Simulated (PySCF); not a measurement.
# From one method to the next for RaI

Aim: see what other levels and later steps give for RaI.

The runs use PySCF 2.14.0; each script names its method and basis.

5 further runs of the same task are left out: 2 for a known fault of the program, 3 that didn't finish.

**1. The starting structure**

RaI: 2 atoms, charge 0, spin multiplicity 2.

Bond lengths: Ra1–I2 2.957 Å.

**2. Base script**

The input, input.py:

```python
from pyscf import gto, dft

mol = gto.M(
    atom='Ra 0 0 0; I 0 0 2.957',
    basis='crenbl',
    ecp={'Ra': 'crenbl', 'I': 'crenbl'},
    charge=0,
    spin=1,
    verbose=4,
)
mf = dft.UKS(mol, xc='b3lyp5')
mf.kernel()
mf.mulliken_pop()
mf.dip_moment()
print('orbital energies (hartree):', [e[max(0, n-3):n+3].round(4) for e, n in zip(mf.mo_energy, mol.nelec)])
```

Launch:

```sh
$ OMP_NUM_THREADS=1 python input.py
```

Its log is not repeated here.

In short: E(SCF) = -135.509181 Eh, 13 cycles, ⟨S²⟩ = 0.750, μ = 5.33 D.

The bond length is a typed value, not an optimised one.

**3. Tpss**

Edit 1 changes functional: b3lyp5 → tpss.

Edit input.py of step 2 so:

```diff
@@ -10,3 +10,3 @@
 )
-mf = dft.UKS(mol, xc='b3lyp5')
+mf = dft.UKS(mol, xc='tpss')
 mf.kernel()
```

Launch:

```sh
$ OMP_NUM_THREADS=1 python input.py
```

Standard output:

```text
PySCF version 2.14.0

[INPUT] verbose = 4
[INPUT] num. atoms = 2
[INPUT] num. electrons = 27
[INPUT] charge = 0
[INPUT] spin (= nelec alpha-beta = 2S) = 1
[INPUT] symmetry False subgroup None
[INPUT] Mole.unit = angstrom
[INPUT] Symbol           X                Y                Z      unit          X                Y                Z       unit  Magmom
[INPUT]  1 Ra     0.000000000000   0.000000000000   0.000000000000 AA    0.000000000000   0.000000000000   0.000000000000 Bohr   0.0
[INPUT]  2 I      0.000000000000   0.000000000000   2.957000000000 AA    0.000000000000   0.000000000000   5.587920150339 Bohr   0.0

nuclear repulsion = 30.4227682977342
number of shells = 24
number of NR pGTOs = 72
number of NR cGTOs = 72
basis = crenbl
ecp = {'Ra': 'crenbl', 'I': 'crenbl'}

******** <class 'pyscf.dft.uks.UKS'> ********
method = UKS
initial guess = minao
damping factor = 0
level_shift factor = 0
DIIS = <class 'pyscf.scf.diis.CDIIS'>
diis_start_cycle = 1
diis_space = 8
diis_damp = 0
SCF conv_tol = 1e-09
SCF conv_tol_grad = None
SCF max_cycles = 50
direct_scf = True
direct_scf_tol = 1e-13
number electrons alpha = 14  beta = 13
XC library pyscf.dft.libxc version 7.0.0
    S. Lehtola, C. Steigemann, M. J.T. Oliveira, and M. A.L. Marques.,  SoftwareX 7, 1–5 (2018)
XC functionals = tpss
    J. Tao, J. P. Perdew, V. N. Staroverov, and G. E. Scuseria.,  Phys. Rev. Lett. 91, 146401 (2003)
    J. P. Perdew, J. Tao, V. N. Staroverov, and G. E. Scuseria.,  J. Chem. Phys. 120, 6898 (2004)
    J. Tao, J. P. Perdew, V. N. Staroverov, and G. E. Scuseria.,  Phys. Rev. Lett. 91, 146401 (2003)
    J. P. Perdew, J. Tao, V. N. Staroverov, and G. E. Scuseria.,  J. Chem. Phys. 120, 6898 (2004)
radial grids:
    Treutler-Ahlrichs [JCP 102, 346 (1995); DOI:10.1063/1.469408] (M4) radial grids

becke partition: Becke, JCP 88, 2547 (1988); DOI:10.1063/1.454033
pruning grids: <function nwchem_prune>
grids dens level: 3
symmetrized grids: False
atomic radii adjust function: <function treutler_atomic_radii_adjust>
small_rho_cutoff = 0
Set gradient conv threshold to 3.16228e-05
tot grids = 46936
init E= -113.527712823785
[... the frontier-level lines of each cycle are left out ...]

cycle= 1 E= -134.548945666883  delta_E=  -21  |g|= 1.94  |ddm|= 27.9
cycle= 2 E= -129.478081341715  delta_E= 5.07  |g|= 1.92  |ddm|=   24
cycle= 3 E= -134.702975017938  delta_E= -5.22  |g|= 1.03  |ddm|=   26
cycle= 4 E= -135.547962483633  delta_E= -0.845  |g|= 0.383  |ddm|= 13.6
cycle= 5 E= -135.72505763155  delta_E= -0.177  |g|= 0.0714  |ddm|= 7.88
cycle= 6 E= -135.730284362898  delta_E= -0.00523  |g|= 0.0269  |ddm|= 1.55
cycle= 7 E= -135.730745960614  delta_E= -0.000462  |g|= 0.0125  |ddm|= 0.372
cycle= 8 E= -135.730930548315  delta_E= -0.000185  |g|= 0.00314  |ddm|= 0.326
cycle= 9 E= -135.730950641925  delta_E= -2.01e-05  |g|= 0.00105  |ddm|= 0.116
cycle= 10 E= -135.730953736472  delta_E= -3.09e-06  |g|= 0.000296  |ddm|= 0.0539
cycle= 11 E= -135.730953967271  delta_E= -2.31e-07  |g|= 4.66e-05  |ddm|= 0.015
cycle= 12 E= -135.73095397294  delta_E= -5.67e-09  |g|= 1.06e-05  |ddm|= 0.00111
cycle= 13 E= -135.730953973146  delta_E= -2.06e-10  |g|= 2.46e-06  |ddm|= 0.000203
Extra cycle  E= -135.730953973158  delta_E= -1.21e-11  |g|= 1.97e-06  |ddm|= 6e-05
converged SCF energy = -135.730953973158  <S^2> = 0.75030947  2S+1 = 2.0003094
 ** Mulliken pop       alpha | beta **
pop of  0 Ra 6s       -0.96848 | -0.90100
pop of  0 Ra 7s        1.52067 | 1.43381
pop of  0 Ra 8s        0.30440 | 0.47356
pop of  0 Ra 9s        0.29484 | 0.02990
pop of  0 Ra 10s        0.72931 | 0.00500
pop of  0 Ra 6px      -0.11431 | -0.11655
pop of  0 Ra 6py      -0.11431 | -0.11655
pop of  0 Ra 6pz      -0.11920 | -0.11742
pop of  0 Ra 7px       0.68733 | 0.70153
pop of  0 Ra 7py       0.68733 | 0.70153
pop of  0 Ra 7pz       0.70757 | 0.69844
pop of  0 Ra 8px       0.41827 | 0.40887
pop of  0 Ra 8py       0.41827 | 0.40887
pop of  0 Ra 8pz       0.41513 | 0.42033
pop of  0 Ra 9px       0.02095 | 0.01784
pop of  0 Ra 9py       0.02095 | 0.01784
pop of  0 Ra 9pz       0.02703 | -0.02256
pop of  0 Ra 10px       0.00216 | 0.00261
pop of  0 Ra 10py       0.00216 | 0.00261
pop of  0 Ra 10pz       0.00774 | 0.00047
pop of  0 Ra 6dxy      0.00000 | 0.00000
pop of  0 Ra 6dyz     -0.00009 | -0.00009
pop of  0 Ra 6dz^2    -0.00052 | -0.00032
pop of  0 Ra 6dxz     -0.00009 | -0.00009
pop of  0 Ra 6dx2-y2    0.00000 | 0.00000
pop of  0 Ra 7dxy     -0.00000 | -0.00000
pop of  0 Ra 7dyz      0.00204 | 0.00201
pop of  0 Ra 7dz^2     0.01294 | 0.00852
pop of  0 Ra 7dxz      0.00204 | 0.00201
pop of  0 Ra 7dx2-y2   -0.00000 | -0.00000
pop of  0 Ra 8dxy      0.00000 | 0.00000
pop of  0 Ra 8dyz      0.03934 | 0.03667
pop of  0 Ra 8dz^2     0.13657 | 0.07062
pop of  0 Ra 8dxz      0.03934 | 0.03667
pop of  0 Ra 8dx2-y2    0.00000 | 0.00000
pop of  0 Ra 9dxy      0.00000 | 0.00000
pop of  0 Ra 9dyz      0.02518 | 0.02430
pop of  0 Ra 9dz^2     0.00324 | -0.01442
pop of  0 Ra 9dxz      0.02518 | 0.02430
pop of  0 Ra 9dx2-y2    0.00000 | 0.00000
pop of  1 I 5s       -1.19148 | -1.18356
pop of  1 I 6s        1.57458 | 1.56421
pop of  1 I 7s        0.66311 | 0.66548
pop of  1 I 5px      -0.04732 | -0.04751
pop of  1 I 5py      -0.04732 | -0.04751
pop of  1 I 5pz      -0.05008 | -0.04839
pop of  1 I 6px       0.40899 | 0.41041
pop of  1 I 6py       0.40899 | 0.41041
pop of  1 I 6pz       0.43078 | 0.41716
pop of  1 I 7px       0.55672 | 0.55918
pop of  1 I 7py       0.55672 | 0.55918
pop of  1 I 7pz       0.50005 | 0.49842
pop of  1 I 4dxy      0.23413 | 0.23413
pop of  1 I 4dyz      0.23393 | 0.23395
pop of  1 I 4dz^2     0.23391 | 0.23393
pop of  1 I 4dxz      0.23393 | 0.23395
pop of  1 I 4dx2-y2    0.23412 | 0.23412
pop of  1 I 5dxy      0.27055 | 0.27057
pop of  1 I 5dyz      0.27050 | 0.27054
pop of  1 I 5dz^2     0.27045 | 0.27050
pop of  1 I 5dxz      0.27050 | 0.27054
pop of  1 I 5dx2-y2    0.27057 | 0.27059
pop of  1 I 6dxy      0.41816 | 0.41813
pop of  1 I 6dyz      0.41773 | 0.41773
pop of  1 I 6dz^2     0.41756 | 0.41757
pop of  1 I 6dxz      0.41773 | 0.41773
pop of  1 I 6dx2-y2    0.41815 | 0.41813
pop of  1 I 7dxy      0.07716 | 0.07716
pop of  1 I 7dyz      0.07860 | 0.07851
pop of  1 I 7dz^2     0.07990 | 0.07974
pop of  1 I 7dxz      0.07860 | 0.07851
pop of  1 I 7dx2-y2    0.07716 | 0.07716
In total            14.00000 | 13.00000
 ** Mulliken atomic charges   ( Nelec_alpha | Nelec_beta ) **
charge of  0Ra =      0.52771  (     5.23295      4.23934 )
charge of  1I =     -0.52771  (     8.76705      8.76066 )
Dipole moment(X, Y, Z, Debye): -0.00000,  0.00000, -5.07545
orbital energies (hartree): [array([-0.2206, -0.2206, -0.1157, -0.0563, -0.0563, -0.0548]), array([-0.2274, -0.2201, -0.2201, -0.1029, -0.0503, -0.0503])]
```

Wall time 12 s (1 thread of Arm Neoverse V1, shared host); peak memory 0.3 GiB.

Outcome: E(SCF) = -135.730954 Eh, 13 cycles, ⟨S²⟩ = 0.750, μ = 5.08 D.

[end of part 1 of 3]
